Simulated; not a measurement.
# TaAs (112): surface energy and levels

Aim: for TaAs, compute energy, relaxation and work function or band edges of the (112) face.

Method: DFT PBE, scalar-relativistic, plane waves, PAW.

1 further run of the same task is left out (set aside as unsound or not needed).

## 1. The starting structure

Symmetry: I4_1md, No. 109, tetragonal system. The conventional cell has a = 3.463 Å, b = 3.463 Å, c = 11.735 Å, α = 90.00°, β = 90.00°, γ = 90.00°. Ta (site symmetry 2mm) is surrounded by 6 As at 2.62 to 2.63 Å. Around As (site symmetry 2mm) lie 6 Ta at 2.62 to 2.63 Å.

Structure file:

```
Ta As
1.0
    -1.73145    1.73145    5.86729
     1.73145   -1.73145    5.86729
     1.73145    1.73145   -5.86729
Ta As
2 2
Direct
  0.50017 0.00017 0.50000
  0.75017 0.75017 0.00000
  0.08243 0.58243 0.50000
  0.33243 0.33243 0.00000
```

It goes back to an entry of the Materials Project.

This cell was relaxed beforehand with the same method: volume 17.59 Å³/atom, gap on the mesh none (metal).

The bulk reference comes from a run made before at the same settings: -7394.7394 eV/atom.

## 2. Cutting the (112) slab

Miller indices refer to the conventional cell of the relaxed bulk, I4_1md (No. 109): a = 3.463 Å, b = 3.463 Å, c = 11.735 Å, α = 90.00°, β = 90.00°, γ = 90.00°.

The slab is a (112) slab, 4.9 Å thick as cut, with 15 Å of vacuum; its outer planes are As (top) and Ta (bottom).

The slab as cut. Layers, bottom to top:

```tsv
plane	atoms per cell	height over the lowest (Å)
1	Ta2	0.00
2	As2	0.37
3	Ta2	2.26
4	As2	2.63
5	Ta2	4.52
6	As2	4.89
```

## 3. Single point on the unrelaxed (112) slab

The cell repeats along c, and a dipole correction in the vacuum removes the field between the copies.

input.yaml

```yaml
crystal:
  lattice:
    - [4.897276143, 0.0, 0.0]
    - [0.0, 6.3577485542, 0.0]
    - [0.0, 0.0, 19.8912188638]
  atoms:
    - { symbol: Ta, position: [0.25, 0.2222051983, 0.3770508007] }
    - { symbol: Ta, position: [0.0, 0.7222051983, 0.3770508007] }
    - { symbol: As, position: [0.75, 0.0821045032, 0.3957390661] }
    - { symbol: As, position: [0.5, 0.5821045032, 0.3957390661] }
    - { symbol: Ta, position: [0.75, 0.3705398103, 0.4906558673] }
    - { symbol: Ta, position: [0.5, 0.8705398103, 0.4906558673] }
    - { symbol: As, position: [0.25, 0.2304391151, 0.5093441327] }
    - { symbol: As, position: [0.0, 0.7304391151, 0.5093441327] }
    - { symbol: Ta, position: [0.25, 0.5188744222, 0.6042609339] }
    - { symbol: Ta, position: [0.0, 0.0188744222, 0.6042609339] }
    - { symbol: As, position: [0.75, 0.378773727, 0.6229491993] }
    - { symbol: As, position: [0.5, 0.878773727, 0.6229491993] }
basis:
  ecutwfc: 420
kpoints:
  mp_grid: { grid: [7, 6, 1] }
hamiltonian:
  xc: pbe
scf:
  occupations: { method: gaussian, width: 0.1 }
output:
  forces: true
  stress: true
  eigenvalues: true
efield:
  axis: 3
  dipole_correction: true
```

The run is started by

```sh
$ dft run input.yaml --threads 2 --pin off --max-ram 5120MiB --backend cpu --events-out ev --progress --plain --runs-dir out
```

Log:

```text
Warning: RAYON_NUM_THREADS=2 ignored (pool sized by the plan → 2); use --threads N
Engine: dft, x86_64-unknown-linux-gnu
Pseudopotentials: kind: paw
Pseudopotential: Ta, paw, valence charge 13, recommended cutoff 420 eV (normal), Ta.paw
Pseudopotential: As, paw, valence charge 15, recommended cutoff 420 eV (normal), As.paw
Functional definition: PBE
  parameter kappa = 0.804
  parameter beta = 0.06672455060314922
  exchange = pbe_x(kappa = kappa, mu = beta*pi^2/3)
  correlation = pbe_c(beta = beta)
Crystal: 12 atoms, lattice volume = 619.326 Å³
Basis set: ecut = 420 eV, 12155 PW (Γ), exchange–correlation on 72×90×270 points (8 copies of the dense FFT grid, shifted against one another)
Bands: 101, of which v1, the nominal top of the filled ones, is band 84 counted from 1 (83 counted from 0)
Symmetry: 2 space group operations
Space group: Pc (ITA 7), of the structure as read, at distance tolerance 8.5e-5 Å
k-points: 16 of 42 (time reversal used)
Non-local potential: Ta, projectors of the file, l = 0: 3, l = 1: 2, l = 2: 2, l = 3: 1
Non-local potential: As, projectors of the file, l = 0: 2, l = 1: 2, l = 2: 3, l = 3: 1
PAW form: soft (Blöchl's): semilocal exchange-correlation on the pseudo side does not see the compensation charge
PAW one-centre angular grid: Ta, 590 points (default); XC on 64 Gauss nodes
PAW one-centre angular grid: As, 590 points (default); XC on 64 Gauss nodes
Initial density: superposition of atomic densities (neutral atoms: chi_scale 0, normalization atom), corrected by the library's trained network
Initial wavefunctions: pseudopotential atomic-orbital guess
Functional: x = pbe(κ = 0.804, μ = 0.2195149727645171), c = pbe(β = 0.06672455060314922)
SCF iter   1: F=—  HF=-88728.466729 eV  |F-HF|=—  |Δ(HF+E_count)|=         —  Δρ=5.26e-3  dr2=4.19e-1  ethr=1.77e-3  p=-0.088 e·Å  D=-2.56e-2 V/Å  ΔV_dip=0.51 eV  dr2_dipole=9.89e-2  V_vac-E_F(+/−)=4.37/3.86 eV  ⟨swp⟩=7.8  Hψ=6095  notcnv=0
efield: sawtooth ramp at fractional position 0.9500 (placed from the atoms, in the widest stretch of the axis that holds none; the zero of the levels goes with the place), width 0.1000; the density the first Hamiltonian is built on has a dipole p = -0.088 e·Å; the dipole correction subtracts the counter field D = -2.56e-2 V/Å, which shifts the + side's vacuum level by +0.51 eV against the − side's; the planar-averaged density in the ramp window peaks in size at 3.0e-5 e/Å³
preconditioner: auto → LDOS  [metal: Δε(μ)=0.010 eV  Ē_g=6.248 eV  σ=0.100 eV  W_gap=0.06  n_scr=110 (ndim 8)  ℏωp=11.6 eV  f_vac=0.571  D(μ)=12.09/eV (n_scr^D=78)  β→1.0]
SCF iter   2: F=—  HF=-88728.450192 eV  |F-HF|=—  |Δ(HF+E_count)|=   1.65e-2  Δρ=2.67e-3  dr2=1.59e-1  ethr=2.49e-4  p=-0.048 e·Å  D=-1.40e-2 V/Å  ΔV_dip=0.28 eV  dr2_dipole=4.64e-2  V_vac-E_F(+/−)=4.15/3.87 eV  ⟨swp⟩=2.1  Hψ=2514  notcnv=0  defer=142
SCF iter   3: F=—  HF=-88728.437382 eV  |F-HF|=—  |Δ(HF+E_count)|=   1.28e-2  Δρ=6.92e-4  dr2=1.32e-2  ethr=9.44e-5  p=-0.067 e·Å  D=-1.95e-2 V/Å  ΔV_dip=0.39 eV  dr2_dipole=2.81e-3  V_vac-E_F(+/−)=4.25/3.86 eV  ⟨swp⟩=2.0  Hψ=1956  notcnv=0  defer=142
SCF iter   4: F=—  HF=-88728.436501 eV  |F-HF|=—  |Δ(HF+E_count)|=   8.82e-4  Δρ=2.19e-4  dr2=1.08e-3  ethr=7.88e-6  p=-0.061 e·Å  D=-1.79e-2 V/Å  ΔV_dip=0.36 eV  dr2_dipole=2.12e-4  V_vac-E_F(+/−)=4.21/3.85 eV  ⟨swp⟩=3.7  Hψ=2789  notcnv=0  defer=142
SCF iter   5: F=—  HF=-88728.436515 eV  |F-HF|=—  |Δ(HF+E_count)|=   1.44e-5  Δρ=6.39e-5  dr2=5.81e-5  ethr=6.45e-7  p=-0.061 e·Å  D=-1.78e-2 V/Å  ΔV_dip=0.35 eV  dr2_dipole=2.84e-6  V_vac-E_F(+/−)=4.20/3.85 eV  ⟨swp⟩=2.0  Hψ=1876  notcnv=0  defer=142
SCF iter   6: F=—  HF=-88728.436596 eV  |F-HF|=—  |Δ(HF+E_count)|=   8.14e-5  Δρ=2.94e-5  dr2=3.32e-5  ethr=3.46e-8  p=-0.061 e·Å  D=-1.77e-2 V/Å  ΔV_dip=0.35 eV  dr2_dipole=7.15e-6  V_vac-E_F(+/−)=4.20/3.84 eV  ⟨swp⟩=3.0  Hψ=3437  notcnv=0  defer=65
SCF iter   7: F=—  HF=-88728.436597 eV  |F-HF|=—  |Δ(HF+E_count)|=   6.60e-7  Δρ=1.25e-5  dr2=5.27e-6  ethr=1.98e-8  p=-0.061 e·Å  D=-1.77e-2 V/Å  ΔV_dip=0.35 eV  dr2_dipole=1.35e-6  V_vac-E_F(+/−)=4.20/3.84 eV  ⟨swp⟩=3.0  Hψ=2793  notcnv=0  defer=65
SCF iter   8: F=—  HF=-88728.436597 eV  |F-HF|=—  |Δ(HF+E_count)|=   1.72e-7  Δρ=6.13e-6  dr2=1.15e-6  ethr=3.14e-9  p=-0.061 e·Å  D=-1.78e-2 V/Å  ΔV_dip=0.35 eV  dr2_dipole=1.59e-7  V_vac-E_F(+/−)=4.19/3.84 eV  ⟨swp⟩=2.0  Hψ=1806  notcnv=0  defer=65
SCF iter   9: F=-88728.436597 eV  HF=-88728.436597 eV  |F-HF|=2.84e-8  |Δ(HF+E_count)|=   1.30e-7  Δρ=1.80e-6  dr2=7.15e-8  ethr=5.95e-11  p=-0.061 e·Å  D=-1.78e-2 V/Å  ΔV_dip=0.35 eV  dr2_dipole=3.07e-9  V_vac-E_F(+/−)=4.19/3.84 eV  ⟨swp⟩=12.6  Hψ=8083  notcnv=0
SCF 1 converged in 9 iterations: F = -88728.436597 eV  dr2 = 7.15e-8
SCF converged after 9 iterations
Free energy (F): -88728.436597 eV
Harris-Foulkes:  -88728.436597 eV  (|F-HF|=2.84e-8)
Internal energy: -88728.372126 eV  (E = F + TS)
E sigma→0 (E₀):  -88728.404362 eV
Entropy (-TS):   -0.064471 eV (-5.373 meV/atom)
Fermi energy:    3.105232 eV
Dipole field:    D = -0.017752 V/Å  (p = -0.060757 e·Å, saw-weighted, corrected)
Work function:   Φ+ = 4.1944 eV   Φ− = 3.8412 eV
Levels:          The Fermi level and band energies are counted from a zero that moves with the ramp; work functions are not
--- Per-component energies (eV) ---
  E_band       = -3942.604305
  E_kinetic    = 2808.212265
  E_local      = -134558.837418  (includes V_loc(G=0)·N_el)
  E_nonlocal   = -3935.572464
  E_hartree    = 66364.147753
  E_xc         = -1780.647606
  E_vxc        = -1693.058427  (∫ρ·V_xc dr)
  E_paw        = -61394.225419  (= ΣΔE_a)
  E_vpaw       = 708.281867  (= ΣTr[D̂ρ^β])
  E_aug_tail   = 0.000924  (compensation charges beyond the density's cutoff)
  E_efield     = 0.000539  (sawtooth field / dipole correction)
  E_vefield    = 0.040672  (∫n·V_field dr)
  E_ewald      = 43768.549299
  E_smearing   = -0.064471  (= −TS)
  E_closure    = 0.000000  (closes the sum)
  Σ components = -88728.436597   (vs F -88728.436597, Δ=0.00e0)
--- Forces (eV/Å), atoms counted from 1 ---
  atom   1  Ta    -0.56449830    -0.03589488     1.63221688
  atom   2  Ta     0.56449830    -0.03589488     1.63221688
  atom   3  As     0.37035657     0.00359731    -1.23347763
  atom   4  As    -0.37035657     0.00359731    -1.23347763
  atom   5  Ta     0.20459987     0.06499457     0.04969984
  atom   6  Ta    -0.20459987     0.06499457     0.04969984
  atom   7  As    -0.15629018     0.02527274     0.06732683
  atom   8  As     0.15629018     0.02527274     0.06732683
  atom   9  Ta    -0.13573900     0.09021707    -1.47204867
  atom  10  Ta     0.13573900     0.09021707    -1.47204867
  atom  11  As     0.21356476    -0.14817765     0.95621213
  atom  12  As    -0.21356476    -0.14817765     0.95621213
  max |Σ_I F_I| component: 1.41e-4 eV/Å
--- Stress (GPa, compression-positive) ---
       -2.852378       0.000000       0.000000
        0.000000      -1.935242      -0.052952
        0.000000      -0.052952      -1.109874
  P = ⅓ Tr σ = -1.9658 GPa (-19.658 kbar)
--- Band table (eV; the first three rows and the last of 16) ---
  k-point 0: bands = ["-65.4775", "-65.4729", "-65.2337", "-65.2288", "-65.1014", "-65.0966", "-32.6146", "-32.6083", "-32.5980", "-32.5939", "-32.5709", "-32.5708", "-32.5656", "-32.5611", "-32.5558", "-32.5532", "-32.4155", "-32.3851", "-32.3621", "-32.3534", "-32.3516", "-32.3429", "-32.3374", "-32.3324", "-32.3232", "-32.3201", "-32.1096", "-32.0973", "-31.9788", "-31.9524", "-31.9244", "-31.9032", "-31.9000", "-31.8846", "-31.8685", "-31.8606", "-31.8276", "-31.8255", "-31.8195", "-31.8176", "-31.8042", "-31.7921", "-31.7798", "-31.7209", "-31.6874", "-31.6627", "-31.6423", "-31.5966", "-31.5736", "-31.5400", "-31.5382", "-31.5074", "-31.5038", "-31.4692", "-10.0387", "-8.5682", "-8.1322", "-7.7178", "-7.6850", "-7.0291", "-2.9521", "-2.0596", "-1.8755", "-1.6309", "-1.4026", "-1.3521", "-0.8648", "-0.2035", "-0.1539", "0.0783", "0.1612", "0.3485", "0.4269", "0.5276", "0.9689", "1.0063", "1.4707", "1.6646", "2.0047", "2.3312", "2.3631", "2.5737", "2.7632", "2.9506", "3.2853", "3.3429", "3.7098", "3.7166", "3.9535", "4.0645", "4.2495", "4.3549", "5.3300", "5.5025", "5.6483", "5.8007", "5.9746", "6.2733", "6.3482", "6.6215", "6.6268"]
  k-point 1: bands = ["-65.4772", "-65.4732", "-65.2334", "-65.2291", "-65.1011", "-65.0969", "-32.6143", "-32.6087", "-32.5978", "-32.5942", "-32.5706", "-32.5700", "-32.5659", "-32.5616", "-32.5559", "-32.5535", "-32.4137", "-32.3869", "-32.3613", "-32.3538", "-32.3517", "-32.3433", "-32.3365", "-32.3317", "-32.3237", "-32.3207", "-32.1089", "-32.0983", "-31.9750", "-31.9479", "-31.9252", "-31.9031", "-31.9002", "-31.8884", "-31.8667", "-31.8593", "-31.8313", "-31.8257", "-31.8204", "-31.8160", "-31.7992", "-31.7934", "-31.7841", "-31.7267", "-31.6842", "-31.6550", "-31.6465", "-31.5898", "-31.5722", "-31.5470", "-31.5393", "-31.5109", "-31.5042", "-31.4695", "-9.9458", "-8.5044", "-8.3392", "-7.7128", "-7.6811", "-7.0879", "-2.7455", "-2.0663", "-1.7959", "-1.6243", "-1.4216", "-1.2671", "-0.8601", "-0.2352", "-0.2345", "-0.0400", "0.0639", "0.3481", "0.5000", "0.5184", "1.0253", "1.1048", "1.3284", "1.5764", "1.9149", "2.2900", "2.2919", "2.6188", "2.7736", "3.1250", "3.2037", "3.3669", "3.7864", "3.8255", "3.9191", "4.0787", "4.3100", "4.3660", "5.3650", "5.4444", "5.6111", "5.8400", "5.9073", "6.1883", "6.2427", "6.3586", "6.6891"]
  k-point 2: bands = ["-65.4763", "-65.4741", "-65.2325", "-65.2300", "-65.1002", "-65.0978", "-32.6133", "-32.6099", "-32.5972", "-32.5951", "-32.5698", "-32.5680", "-32.5669", "-32.5630", "-32.5558", "-32.5544", "-32.4086", "-32.3926", "-32.3592", "-32.3550", "-32.3503", "-32.3446", "-32.3344", "-32.3311", "-32.3245", "-32.3223", "-32.1069", "-32.1009", "-31.9644", "-31.9408", "-31.9268", "-31.9042", "-31.9003", "-31.8976", "-31.8611", "-31.8565", "-31.8357", "-31.8288", "-31.8202", "-31.8151", "-31.7959", "-31.7931", "-31.7839", "-31.7425", "-31.6776", "-31.6566", "-31.6331", "-31.5769", "-31.5737", "-31.5593", "-31.5422", "-31.5259", "-31.4952", "-31.4739", "-9.6780", "-8.7854", "-8.3279", "-7.8523", "-7.5771", "-7.2409", "-2.2468", "-2.0537", "-1.8172", "-1.5074", "-1.4330", "-1.0400", "-0.8177", "-0.5637", "-0.3533", "-0.1832", "0.0821", "0.3342", "0.5277", "0.5411", "0.9899", "1.0797", "1.2088", "1.4841", "1.8227", "1.9796", "2.2589", "2.6014", "2.9179", "3.2559", "3.2747", "3.4712", "3.8111", "3.9174", "3.9848", "4.1360", "4.3929", "4.5023", "5.1491", "5.3599", "5.5693", "5.7120", "5.8173", "6.1248", "6.1945", "6.3916", "6.6339"]
  k-point 15: bands = ["-65.4752", "-65.4752", "-65.2312", "-65.2312", "-65.0990", "-65.0990", "-32.6130", "-32.6130", "-32.5975", "-32.5975", "-32.5695", "-32.5695", "-32.5602", "-32.5602", "-32.5556", "-32.5556", "-32.4004", "-32.4004", "-32.3683", "-32.3683", "-32.3448", "-32.3448", "-32.3286", "-32.3286", "-32.3244", "-32.3244", "-32.1071", "-32.1071", "-31.9558", "-31.9558", "-31.9249", "-31.9249", "-31.8978", "-31.8978", "-31.8539", "-31.8539", "-31.8256", "-31.8256", "-31.8085", "-31.8085", "-31.7949", "-31.7949", "-31.7727", "-31.7727", "-31.6661", "-31.6661", "-31.6151", "-31.6151", "-31.5765", "-31.5765", "-31.5315", "-31.5315", "-31.4720", "-31.4720", "-8.5945", "-8.5945", "-8.0851", "-8.0851", "-7.3368", "-7.3368", "-3.0331", "-3.0331", "-2.1826", "-2.1826", "-1.4754", "-1.4754", "-0.6607", "-0.6607", "-0.1634", "-0.1634", "0.1660", "0.1660", "0.6862", "0.6862", "0.8866", "0.8866", "1.5004", "1.5004", "2.1258", "2.1258", "2.4158", "2.4158", "2.8422", "2.8422", "3.1655", "3.1655", "3.6972", "3.6972", "4.0921", "4.0921", "4.7094", "4.7094", "5.1934", "5.1934", "5.3074", "5.3074", "5.6256", "5.6256", "6.0376", "6.0376", "6.3790"]
```

Wall time 74 s (2 threads of Intel Xeon Platinum 8259CL at 2.50GHz (Skylake/Cascade Lake), shared host); peak memory 1.5 GiB.

Read from this run: work function 4.19 eV (top face), 3.84 eV (bottom face); dipole along +c -0.061 e·Å per cell.

Plane-averaged electrostatic potential energy of an electron across the slab, counted from the Fermi level:

z (Å), V (eV) and a bar:
```
     1.77       3.84 #############################
     2.06       3.84 #############################
     2.36       3.84 #############################
     2.65       3.84 #############################
     3.24       3.84 #############################
     3.54       3.84 #############################
     3.83       3.83 #############################
     4.13       3.82 #############################
     4.42       3.80 #############################
     4.71       3.77 #############################
     5.01       3.70 #############################
     5.60       3.34 ############################
     5.89       2.87 ############################
     6.19       1.99 ##########################
     6.48       0.22 #######################
     6.78      -3.12 #################
     7.07      -8.21 ########
     7.37     -12.11 #
     7.96      -8.53 #######
     8.25      -5.84 ############
     8.55      -3.53 ################
     8.84      -2.47 ##################
     9.14      -5.03 ##############
     9.43     -10.08 #####
     9.72     -12.62 
    10.31      -7.59 #########
    10.61      -5.02 ##############
    10.90      -2.77 ##################
    11.20      -2.74 ##################
    11.49      -6.34 ###########
    11.79     -11.03 ###
    12.08     -11.94 #
    12.67      -6.21 ###########
    12.97      -3.38 ################
    13.26       0.03 #######################
    13.56       2.35 ###########################
    13.85       3.35 ############################
    14.14       3.81 #############################
    14.44       4.02 ##############################
    15.03       4.16 ##############################
    15.32       4.18 ##############################
    15.62       4.19 ##############################
    15.91       4.19 ##############################
    16.21       4.19 ##############################
    16.50       4.19 ##############################
    16.80       4.19 ##############################
    17.39       4.19 ##############################
    17.68       4.19 ##############################
    17.98       4.19 ##############################
    18.27       4.19 ##############################
```

(Continued in part 2 of 2.)
